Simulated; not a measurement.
# SiGeH2 (singlet): correlated methods under varied settings

What do other methods and options give for SiGeH2 (singlet) at this geometry, and how long do they take?

Method: the settings change from run to run; program: unnamed code, Gaussian basis.

16 further runs of the same task are left out: 4 that didn't finish, 12 set aside as unsound or not needed.

## 1. The geometry

The geometry is a PBE0/def2-TZVP stationary point (not a proven minimum). No spin-orbit coupling is included. The filled d shell of Ge may be among the frozen orbitals whatever the setting's name suggests; the logs give the count.

4 atoms, charge 0, spin multiplicity 1.

Atoms are counted from 1 here; the program's logs count them from 0.

Bond lengths: Si1–Ge2 2.255 Å, Si1–H3 1.488 Å, Si1–H4 1.488 Å. Angles: Ge2–Si1–H3 124.1°, Ge2–Si1–H4 124.1°, H3–Si1–H4 111.9°.

## 2. MP2 on UHF/STO-3G

The input, in.yaml:

```yaml
crystal:
  periodic: [false, false, false]
  atoms:
    - {symbol: Si, position_ang: [0.000000, 0.000000, 1.577849]}
    - {symbol: Ge, position_ang: [0.000000, 0.000000, -0.676984]}
    - {symbol: H, position_ang: [0.000000, 1.233043, 2.411565]}
    - {symbol: H, position_ang: [0.000000, -1.233043, 2.411565]}
basis:
  gaussian: {orbitals: STO-3G, point_charges: [{charge: -1.00, position_ang: [3.491, -0.718, -0.809]}]}
magnetization: {spin_polarized: true, initial_magnetization: 0}
correlation: {method: mp2, electrons: outside_noble_gas}
```

The run is started by

```
dft run in.yaml --threads 1 --pin off --events-out ev --progress --plain --max-ram 2393MiB
```

Log:

```text
Functional definition: HF
  name "HF"
  cite "Fock, Z. Phys. 61, 126 (1930) doi:10.1007/BF01340294"
  parent pbe
  exchange = exact_x
  correlation = 0
291 factors; integrals over basis functions are off by at most 2.6e-5 eV
mean field evaluation 1: about -63629.9163 eV, gradient 4.0e0 eV
mean field evaluation 2: about -63629.9222 eV, gradient 3.9e0 eV
mean field evaluation 4: about -63630.1341 eV, gradient 4.3e-1 eV
mean field evaluation 8: about -63630.1361 eV, gradient 2.1e-6 eV
mean field evaluation 16: about -63631.0341 eV, gradient 5.7e-1 eV
mean field evaluation 32: about -63630.8276 eV, gradient 2.7e0 eV
mean field evaluation 64: about -63630.9210 eV, gradient 1.9e0 eV
mean field -63631.04496166 eV, -2338.3977716698 hartree, gradient 2.9e-6 eV, S^2 0.993546; 12 other end points of the search recorded, 0 dependent functions left out
19 core orbitals not correlated, not the lowest: weight in the atoms' cores, before any rotation towards them, 0.978 or more for the frozen orbitals, at most 0.014 for the correlated occupied ones
reference -63631.04496166 eV, -2338.3977716698 hartree; 5, 5 occupied and 5, 5 virtual orbitals, 291 factors
second order -1.24289348 eV of doubles, -0.00000000 eV of singles
Total energy: -63632.28785514 eV, -2338.4434471627 hartree
```

Wall time 1.1 s (1 thread of Arm Neoverse V1, shared host).

From the report: ⟨S²⟩ of the determinant 0.994 (pure singlet: 0.00). The determinant is far from a pure spin state, so its energy mixes those of several spin states (harmless only where they are near-degenerate, as at dissociation).

## 3. NEVPT2(4,7)/cc-pVDZ

The input, in.yaml:

```yaml
crystal:
  periodic: [false, false, false]
  atoms:
    - {symbol: Si, position_ang: [0.000000, 0.000000, 1.577849]}
    - {symbol: Ge, position_ang: [0.000000, 0.000000, -0.676984]}
    - {symbol: H, position_ang: [0.000000, 1.233043, 2.411565]}
    - {symbol: H, position_ang: [0.000000, -1.233043, 2.411565]}
basis:
  gaussian: {orbitals: cc-pVDZ}
correlation: {method: sc_nevpt2, electrons: outside_noble_gas, active_space: {window: {electrons: 4, orbitals: 7}}}
output: {forces: true}
```

Same command.

Log, shortened:

```text
Functional definition: HF
  name "HF"
  cite "Fock, Z. Phys. 61, 126 (1930) doi:10.1007/BF01340294"
  parent pbe
[...]
598 factors; integrals over basis functions are off by at most 1.3e-3 eV
[...]
mean field -64364.57379429 eV, -2365.3544590650 hartree, gradient 2.1e-6 eV, S^2 0.000000; 0 other end points of the search recorded, 0 dependent functions left out; unrestricted orbitals would lower it
reference -64364.57379429 eV, -2365.3544590650 hartree; 24, 24 occupied and 31, 31 virtual orbitals, 598 factors
state -64366.13484057 eV, -2365.4118264579 hartree
state -64366.13484057 eV, -2365.4118264579 hartree; corrected -64369.39663440 eV, -2365.5316951700 hartree
[...]
Total energy: -64369.39663440 eV, -2365.5316951700 hartree
Atom 0 at     0.000000     0.000000     1.577849 Å, force     0.000000     0.000000     0.714943 eV/Å
Atom 1 at     0.000000     0.000000    -0.676984 Å, force    -0.000000    -0.000000    -0.684970 eV/Å
Atom 2 at     0.000000     1.233043     2.411565 Å, force     0.000000     0.006665    -0.014987 eV/Å
Atom 3 at     0.000000    -1.233043     2.411565 Å, force     0.000000    -0.006665    -0.014987 eV/Å
Dipole moment:     0.000000     0.000000    -0.070802 e Å
```

Run time: 7.5 s. Hardware: 1 thread of Arm Neoverse V1, shared host.

From the report: 135 determinants; active occupations 1.92, 1.88, 0.12, 0.05, 0.02, 0.01, 0.01.

## 4. BCCD on UHF/STO-3G

Changes to in.yaml since step 3:

```diff
@@ -8,4 +8,6 @@
 basis:
-  gaussian: {orbitals: cc-pVDZ}
-correlation: {method: sc_nevpt2, electrons: outside_noble_gas, active_space: {window: {electrons: 4, orbitals: 7}}}
-output: {forces: true}
+  gaussian: {orbitals: STO-3G}
+magnetization: {spin_polarized: true, initial_magnetization: 0}
+correlation: {method: bccd, electrons: outside_noble_gas, diis_vectors: 12}
+accuracy: high
+scf: {lower_state_search: light}
```

Same command.

Log, shortened:

```text
Functional definition: HF
  name "HF"
  cite "Fock, Z. Phys. 61, 126 (1930) doi:10.1007/BF01340294"
  parent pbe
[...]
420 factors; integrals over basis functions are off by at most 1.1e-8 eV
[...]
mean field -63630.74145966 eV, -2338.3866181768 hartree, gradient 2.5e-8 eV, S^2 0.703837; 18 other end points of the search recorded, 0 dependent functions left out
determinant -63630.74145966 eV, -2338.3866181768 hartree, with singles and doubles -63633.39442715 eV, -2338.4841129340 hartree
determinant -63630.64336121 eV, -2338.3830131251 hartree, with singles and doubles -63632.61167481 eV, -2338.4553473158 hartree
determinant -63628.60280360 eV, -2338.3080240162 hartree, with singles and doubles -63631.28575331 eV, -2338.4066205996 hartree
determinant -63628.14632943 eV, -2338.2912488998 hartree, with singles and doubles -63631.25142178 eV, -2338.4053589391 hartree
determinant -63627.64245354 eV, -2338.2727318027 hartree, with singles and doubles -63631.37509955 eV, -2338.4099040134 hartree
19 core orbitals not correlated, not the lowest: weight in the atoms' cores, before any rotation towards them, 0.975 or more for the frozen orbitals, at most 0.018 for the correlated occupied ones
reference -63630.74145966 eV, -2338.3866181768 hartree; 5, 5 occupied and 5, 5 virtual orbitals, 420 factors
second order -1.37761809 eV of doubles, -0.00000000 eV of singles
cycle   1  -2.95862797 eV  change   -3.1e-1 eV  update   1.1e-1
[...]
cycle  23  -2.68145485 eV  change  -8.2e-10 eV  update  5.8e-10
Total energy: -63633.42291451 eV, -2338.4851598249 hartree
```

It took 3.3 s on 1 thread of Arm Neoverse V1, shared host.

From the report: ⟨S²⟩ of the determinant 0.704 (pure singlet: 0.00); correlation -2.6815 eV; largest double amplitude 0.31. The determinant is far from a pure spin state, so its energy mixes those of several spin states (harmless only where they are near-degenerate, as at dissociation).

## 5. NEVPT4(SD)(8,6)/STO-3G

Changes to in.yaml since step 4:

```diff
@@ -9,5 +9,2 @@
   gaussian: {orbitals: STO-3G}
-magnetization: {spin_polarized: true, initial_magnetization: 0}
-correlation: {method: bccd, electrons: outside_noble_gas, diis_vectors: 12}
-accuracy: high
-scf: {lower_state_search: light}
+correlation: {method: fic_nevpt4_sd, electrons: all, active_space: {window: {electrons: 8, orbitals: 6}}}
```

Launched as before.

Log:

```text
Functional definition: HF
  name "HF"
  cite "Fock, Z. Phys. 61, 126 (1930) doi:10.1007/BF01340294"
  parent pbe
  exchange = exact_x
  correlation = 0
291 factors; integrals over basis functions are off by at most 2.6e-5 eV
mean field evaluation 1: about -63629.8137 eV, gradient 6.9e0 eV
mean field evaluation 2: about -63629.8186 eV, gradient 6.9e0 eV
mean field evaluation 4: about -63630.0855 eV, gradient 1.1e0 eV
mean field evaluation 8: about -63630.0922 eV, gradient 2.9e-6 eV
mean field -63630.09224878 eV, -2338.3627601169 hartree, gradient 3.7e-6 eV, S^2 0.000000; 0 other end points of the search recorded, 0 dependent functions left out; unrestricted orbitals would lower it
reference -63630.09224878 eV, -2338.3627601169 hartree; 24, 24 occupied and 5, 5 virtual orbitals, 291 factors
state -63631.95413669 eV, -2338.4311832356 hartree
state -63631.95413669 eV, -2338.4311832356 hartree; corrected -63633.44298783 eV, -2338.4858975058 hartree
Total energy: -63633.44298783 eV, -2338.4858975058 hartree
```

Wall time 1.8 s (1 thread of Arm Neoverse V1, shared host).

From the report: 113 determinants; active occupations 2.00, 2.00, 1.97, 1.81, 0.20, 0.04.

## 6. CASSCF(2,9)/cc-pVDZ

Changes to in.yaml since step 5:

```diff
@@ -8,3 +8,3 @@
 basis:
-  gaussian: {orbitals: STO-3G}
-correlation: {method: fic_nevpt4_sd, electrons: all, active_space: {window: {electrons: 8, orbitals: 6}}}
+  gaussian: {orbitals: cc-pVDZ}
+correlation: {active_space: {window: {electrons: 2, orbitals: 9}, states: [{multiplicity: 1, weights: [0.5, 1, 1, 1]}], root: 0}}
```

The command is unchanged.

Log:

```text
Functional definition: HF
  name "HF"
  cite "Fock, Z. Phys. 61, 126 (1930) doi:10.1007/BF01340294"
  parent pbe
  exchange = exact_x
  correlation = 0
1066 factors; integrals over basis functions are off by at most 1.6e-7 eV
mean field evaluation 1: about -64363.6013 eV, gradient 1.1e1 eV
mean field evaluation 2: about -64363.6035 eV, gradient 1.1e1 eV
mean field evaluation 4: about -64364.5472 eV, gradient 1.7e0 eV
mean field evaluation 8: about -64364.5738 eV, gradient 6.9e-4 eV
mean field -64364.57384422 eV, -2365.3544608998 hartree, gradient 2.2e-6 eV, S^2 0.000000; 0 other end points of the search recorded, 0 dependent functions left out
reference -64364.57384422 eV, -2365.3544608998 hartree; 24, 24 occupied and 31, 31 virtual orbitals, 1066 factors
state -64365.03944509 eV, -2365.3715714162 hartree
state -64364.40191358 eV, -2365.3481425656 hartree
state -64362.26971777 eV, -2365.2697858149 hartree
state -64360.99088971 eV, -2365.2227897504 hartree
Total energy: -64365.03944509 eV, -2365.3715714162 hartree
```

It took 14 s on 1 thread of Arm Neoverse V1, shared host.

From the report: 81 determinants; active occupations (of the averaged states) 1.10, 0.57, 0.29, 0.03, 0.00, 0.00, 0.00, 0.00, 0.00.

## 7. All runs side by side

```
                                          level         correlated  functions  energy (eV)   time
      MP2 on UHF/STO-3G (beside a point charge)  outside noble gas         29  -63632.2879  1.1 s
                            NEVPT2(4,7)/cc-pVDZ  outside noble gas         55  -64369.3966  7.5 s
                             BCCD on UHF/STO-3G  outside noble gas         29  -63633.4229  3.3 s
                         NEVPT4(SD)(8,6)/STO-3G                all         29  -63633.4430  1.8 s
CASSCF(2,9)/cc-pVDZ (lowest root of an average)                            55  -64365.0394   14 s
```

## 8. Summary of results

| quantity | value |
| --- | --- |
| runs | 5 |
| quickest | MP2 on UHF/STO-3G (beside a point charge), 1.1 s |
| slowest | CASSCF(2,9)/cc-pVDZ (lowest root of an average), 14 s |

Total energies in different bases, with other cores or another treatment of relativity can't be set against each other. CASSCF(2,9)/cc-pVDZ (lowest root of an average) took 12 times as long as MP2 on UHF/STO-3G (beside a point charge); the jobs differ in more than the method.
